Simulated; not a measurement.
# GeH3F (singlet): one geometry, many settings at distance Ge1–F2 = 1.921 Å

What do other methods and options give for GeH3F (singlet) at this geometry, and how long do they take?

Method: the settings change from run to run; program: unnamed code, Gaussian basis.

36 further runs of the same task are left out: 7 for a known fault of the program, 1 for a mislabelled method, 26 that didn't finish, 2 set aside as unsound or not needed.

## 1. The system

The geometry derives from a PBE0/def2-TZVP stationary point (not a proven minimum). One bond is set to the value named and the two fragments are kept rigid. No spin-orbit coupling is included. The filled d shell of Ge may be among the frozen orbitals whatever the setting's name suggests; the logs give the count.

5 atoms, charge 0, spin multiplicity 1.

Atoms are counted from 1 here; the program's logs count them from 0.

Bond lengths: Ge1–F2 1.921 Å, Ge1–H3 1.533 Å, Ge1–H4 1.533 Å, Ge1–H5 1.533 Å. Angles: F2–Ge1–H3 106.2°, F2–Ge1–H4 106.2°, F2–Ge1–H5 106.2°, H3–Ge1–H4 112.5°, H3–Ge1–H5 112.5°, H4–Ge1–H5 112.5°.

## 2. HF/cc-pVDZ

in.yaml reads:

```yaml
crystal:
  periodic: [false, false, false]
  atoms:
    - {symbol: Ge, position_ang: [-0.371824, -0.002660, 0.001709]}
    - {symbol: F, position_ang: [1.549106, 0.011081, -0.007121]}
    - {symbol: H, position_ang: [-0.811249, 1.466205, 0.004649]}
    - {symbol: H, position_ang: [-0.789597, -0.742491, 1.277947]}
    - {symbol: H, position_ang: [-0.801328, -0.740897, -1.271554]}
basis:
  gaussian: {orbitals: cc-pVDZ, point_charges: [{charge: -1.00, position_ang: [5.391, -0.315, -0.610]}]}
magnetization: {spin_polarized: false}
hamiltonian: {xc: hf}
output: {forces: true, orbitals: {seedname: orbitals}}
```

Command:

```
$ dft run in.yaml --threads 1 --pin off --events-out ev --progress --plain --max-ram 2393MiB
```

The program printed:

```text
Functional definition: HF
  name "HF"
  cite "Fock, Z. Phys. 61, 126 (1930) doi:10.1007/BF01340294"
  parent pbe
  exchange = exact_x
  correlation = 0
584 factors; integrals over basis functions are off by at most 9.4e-4 eV
mean field evaluation 1: about -59224.1351 eV, gradient 2.8e1 eV
mean field evaluation 2: about -59224.1381 eV, gradient 2.8e1 eV
mean field evaluation 4: about -59225.9486 eV, gradient 1.7e0 eV
mean field evaluation 8: about -59225.9643 eV, gradient 1.4e-1 eV
mean field -59225.96450590 eV, -2176.5140507911 hartree, gradient 1.0e-5 eV, S^2 0.000000; 0 other end points of the search recorded, 0 dependent functions left out
the calculation of the forces begins
reference -59225.96450590 eV, -2176.5140507911 hartree; 22, 22 occupied and 34, 34 virtual orbitals, 584 factors
Total energy: -59225.96450590 eV, -2176.5140507911 hartree
Atom 0 at    -0.371824    -0.002660     0.001709 Å, force     3.993423    -0.007268    -0.077717 eV/Å
Atom 1 at     1.549106     0.011081    -0.007121 Å, force    -4.246759     0.006862     0.081162 eV/Å
Atom 2 at    -0.811249     1.466205     0.004649 Å, force     0.030318    -0.109112     0.009165 eV/Å
Atom 3 at    -0.789597    -0.742491     1.277947 Å, force     0.028555     0.063474    -0.090390 eV/Å
Atom 4 at    -0.801328    -0.740897    -1.271554 Å, force     0.026363     0.065704     0.113082 eV/Å
Dipole moment:    -0.577389    -0.010442    -0.007800 e Å
```

It took 0.54 s on 1 thread of Intel Xeon 6975P-C, shared host.

## 3. HF/def2-SVPD

in.yaml, as its differences from that of step 2:

```diff
@@ -9,5 +9,5 @@
 basis:
-  gaussian: {orbitals: cc-pVDZ, point_charges: [{charge: -1.00, position_ang: [5.391, -0.315, -0.610]}]}
+  gaussian: {orbitals: def2-SVPD}
 magnetization: {spin_polarized: false}
 hamiltonian: {xc: hf}
-output: {forces: true, orbitals: {seedname: orbitals}}
+output: {orbitals: {seedname: orbitals}}
```

Same command.

The program printed:

```text
Functional definition: HF
  name "HF"
  cite "Fock, Z. Phys. 61, 126 (1930) doi:10.1007/BF01340294"
  parent pbe
  exchange = exact_x
  correlation = 0
920 factors; their error is unknown
mean field evaluation 1: about -59215.2717 eV, gradient 3.1e1 eV
mean field evaluation 2: about -59216.4259 eV, gradient 2.4e1 eV
mean field evaluation 4: about -59217.2604 eV, gradient 3.3e-1 eV
mean field evaluation 8: about -59218.1286 eV, gradient 4.3e-1 eV
mean field -59218.12882190 eV, -2176.2260947156 hartree, gradient 3.6e-5 eV, S^2 0.000000; 0 other end points of the search recorded, 0 dependent functions left out
reference -59218.12882190 eV, -2176.2260947156 hartree; 22, 22 occupied and 63, 63 virtual orbitals, 920 factors
Total energy: -59218.12882190 eV, -2176.2260947156 hartree
```

Run time: 0.36 s. Hardware: 1 thread of Intel Xeon 6975P-C, shared host.

## 4. CCSD/STO-3G

in.yaml, as its differences from that of step 3:

```diff
@@ -9,5 +9,6 @@
 basis:
-  gaussian: {orbitals: def2-SVPD}
+  gaussian: {orbitals: STO-3G}
 magnetization: {spin_polarized: false}
-hamiltonian: {xc: hf}
-output: {orbitals: {seedname: orbitals}}
+hamiltonian: {xc: {name: r2SCAN}}
+correlation: {method: ccsd, electrons: valence}
+output: {forces: true}
```

The command is unchanged.

The program printed (excerpt; [...] marks lines left out):

```text
Functional definition: r2SCAN
  name "r2SCAN"
  cite "Furness, Kaplan, Ning, Perdew & Sun, J. Phys. Chem. Lett. 11, 8208 (2020) doi:10.1021/acs.jpclett.0c02405"
  cite "Furness, Kaplan, Ning, Perdew & Sun, J. Phys. Chem. Lett. 11, 9248 (2020) doi:10.1021/acs.jpclett.0c03077"
  parent r2scan
[...]
290 factors; integrals over basis functions are off by at most 2.7e-5 eV
[...]
mean field -58593.38858549 eV, -2153.2673144913 hartree, gradient 2.4e-6 eV, S^2 0.000000; 0 other end points of the search recorded, 0 dependent functions left out
10 core orbitals not correlated: weight in the atoms' cores, before any rotation towards them, 1.000 or more for the frozen orbitals, at most 0.000 for the correlated occupied ones
reference -58544.76457243 eV, -2151.4804149701 hartree; 12, 12 occupied and 4, 4 virtual orbitals, 290 factors
second order -1.95847103 eV of doubles, -0.71420022 eV of singles
cycle   1  -2.90792925 eV  change   -2.6e-1 eV  update   8.2e-2
[...]
cycle   9  -3.30599007 eV  change   -7.4e-6 eV  update   8.8e-6
[...]
Total energy: -58548.07056250 eV, -2151.6019078644 hartree
Atom 0 at    -0.371824    -0.002660     0.001709 Å, force     2.119919     0.015172    -0.009745 eV/Å
Atom 1 at     1.549106     0.011081    -0.007121 Å, force    -2.980158    -0.021319     0.013699 eV/Å
Atom 2 at    -0.811249     1.466205     0.004649 Å, force     0.297225    -1.463419    -0.002282 eV/Å
Atom 3 at    -0.789597    -0.742491     1.277947 Å, force     0.275667     0.735576    -1.269996 eV/Å
Atom 4 at    -0.801328    -0.740897    -1.271554 Å, force     0.287347     0.733990     1.268324 eV/Å
Dipole moment:    -0.220431    -0.001577     0.001013 e Å
```

Wall time 1.4 s (1 thread of Intel Xeon 6975P-C, shared host).

From the report: correlation -3.3060 eV; T1 0.027; largest double amplitude 0.16. The orbitals are Kohn-Sham ones, so correlation energy and T1 don't compare with those on Hartree-Fock orbitals.

## 5. CCSD on RHF/cc-pVDZ

in.yaml, as its differences from that of step 4:

```diff
@@ -9,6 +9,7 @@
 basis:
-  gaussian: {orbitals: STO-3G}
+  gaussian: {orbitals: cc-pVDZ}
 magnetization: {spin_polarized: false}
-hamiltonian: {xc: {name: r2SCAN}}
-correlation: {method: ccsd, electrons: valence}
+correlation: {method: ccsd, electrons: outside_noble_gas}
+accuracy: high
+scf: {lower_state_search: light}
 output: {forces: true}
```

Same command.

The program printed (excerpt; [...] marks lines left out):

```text
Functional definition: HF
  name "HF"
  cite "Fock, Z. Phys. 61, 126 (1930) doi:10.1007/BF01340294"
  parent pbe
[...]
1206 factors; integrals over basis functions are off by at most 4.4e-9 eV
[...]
mean field -59226.39531559 eV, -2176.5298827555 hartree, gradient 1.2e-8 eV, S^2 0.000000; 0 other end points of the search recorded, 0 dependent functions left out
15 core orbitals not correlated: weight in the atoms' cores, before any rotation towards them, 0.991 or more for the frozen orbitals, at most 0.009 for the correlated occupied ones
reference -59226.39531559 eV, -2176.5298827555 hartree; 7, 7 occupied and 34, 34 virtual orbitals, 1206 factors
second order -8.03475105 eV of doubles, -0.00000000 eV of singles
cycle   1  -8.33357206 eV  change   -3.0e-1 eV  update   8.2e-2
[...]
cycle  20  -8.66664183 eV  change   1.7e-10 eV  update  7.5e-10
[...]
Total energy: -59235.06195743 eV, -2176.8483759685 hartree
Atom 0 at    -0.371824    -0.002660     0.001709 Å, force     2.995237     0.021431    -0.013768 eV/Å
Atom 1 at     1.549106     0.011081    -0.007121 Å, force    -3.112614    -0.022266     0.014308 eV/Å
Atom 2 at    -0.811249     1.466205     0.004649 Å, force     0.038864     0.036827    -0.000156 eV/Å
Atom 3 at    -0.789597    -0.742491     1.277947 Å, force     0.039402    -0.018015     0.031460 eV/Å
Atom 4 at    -0.801328    -0.740897    -1.271554 Å, force     0.039111    -0.017976    -0.031844 eV/Å
Dipole moment:    -0.612916    -0.004385     0.002817 e Å
```

Run time: 3.1 s. Hardware: 1 thread of Intel Xeon 6975P-C, shared host.

From the report: correlation -8.6666 eV; T1 0.015; largest double amplitude 0.04.

## 6. CISD/6-31G

in.yaml, as its differences from that of step 5:

```diff
@@ -9,7 +9,5 @@
 basis:
-  gaussian: {orbitals: cc-pVDZ}
-magnetization: {spin_polarized: false}
-correlation: {method: ccsd, electrons: outside_noble_gas}
+  gaussian: {orbitals: 6-31G}
+hamiltonian: {pseudopotentials: {relativity: none}}
+correlation: {active_space: {ras: {orbitals: [22, 0, 22], electrons: 44, max_holes: 2, max_particles: 2}, fixed_orbitals: true}}
 accuracy: high
-scf: {lower_state_search: light}
-output: {forces: true}
```

Launched as before.

The program printed:

```text
Functional definition: HF
  name "HF"
  cite "Fock, Z. Phys. 61, 126 (1930) doi:10.1007/BF01340294"
  parent pbe
  exchange = exact_x
  correlation = 0
813 factors; integrals over basis functions are off by at most 3.3e-9 eV
mean field evaluation 1: about -59215.1149 eV, gradient 2.9e1 eV
mean field evaluation 2: about -59215.1607 eV, gradient 2.9e1 eV
mean field evaluation 4: about -59216.9860 eV, gradient 1.6e0 eV
mean field evaluation 8: about -59217.0015 eV, gradient 1.1e-1 eV
mean field evaluation 16: about -59217.0015 eV, gradient 3.2e-8 eV
mean field -59217.00152893 eV, -2176.1846674629 hartree, gradient 3.2e-8 eV, S^2 0.000000; 0 other end points of the search recorded, 0 dependent functions left out
reference -59217.00152893 eV, -2176.1846674629 hartree; 22, 22 occupied and 22, 22 virtual orbitals, 813 factors
state -59226.83304229 eV, -2176.5459689150 hartree
Total energy: -59226.83304229 eV, -2176.5459689150 hartree
```

Run time: 19 s. Hardware: 1 thread of Intel Xeon 6975P-C, shared host; peak memory 0.41 GiB.

From the report: 177,595 determinants.

## 7. The runs in one table

Where basis and cores are those of an earlier RCCSDT(Q)/cc-pVDZ run (-59235.2477 eV), and the state is the same kind, the miss against it is given.

```csv
level,correlated,functions,energy (eV),from RCCSDT(Q) (meV),time
HF/cc-pVDZ (beside a point charge),,56,-59225.9645,,0.54 s
HF/def2-SVPD,,85,-59218.1288,,0.36 s
CCSD/STO-3G (on r2SCAN orbitals),valence,26,-58548.0706,,1.4 s
CCSD on RHF/cc-pVDZ,outside noble gas,56,-59235.0620,185.7,3.1 s
CISD/6-31G,all,44,-59226.8330,,19 s
```

## 8. What came out

```
quantity                 value
    runs                     5
quickest  HF/def2-SVPD, 0.36 s
 slowest      CISD/6-31G, 19 s
```

In words: Total energies in different bases, with other cores or another treatment of relativity can't be set against each other. CISD/6-31G took 53 times as long as HF/def2-SVPD; the jobs differ in more than the method.
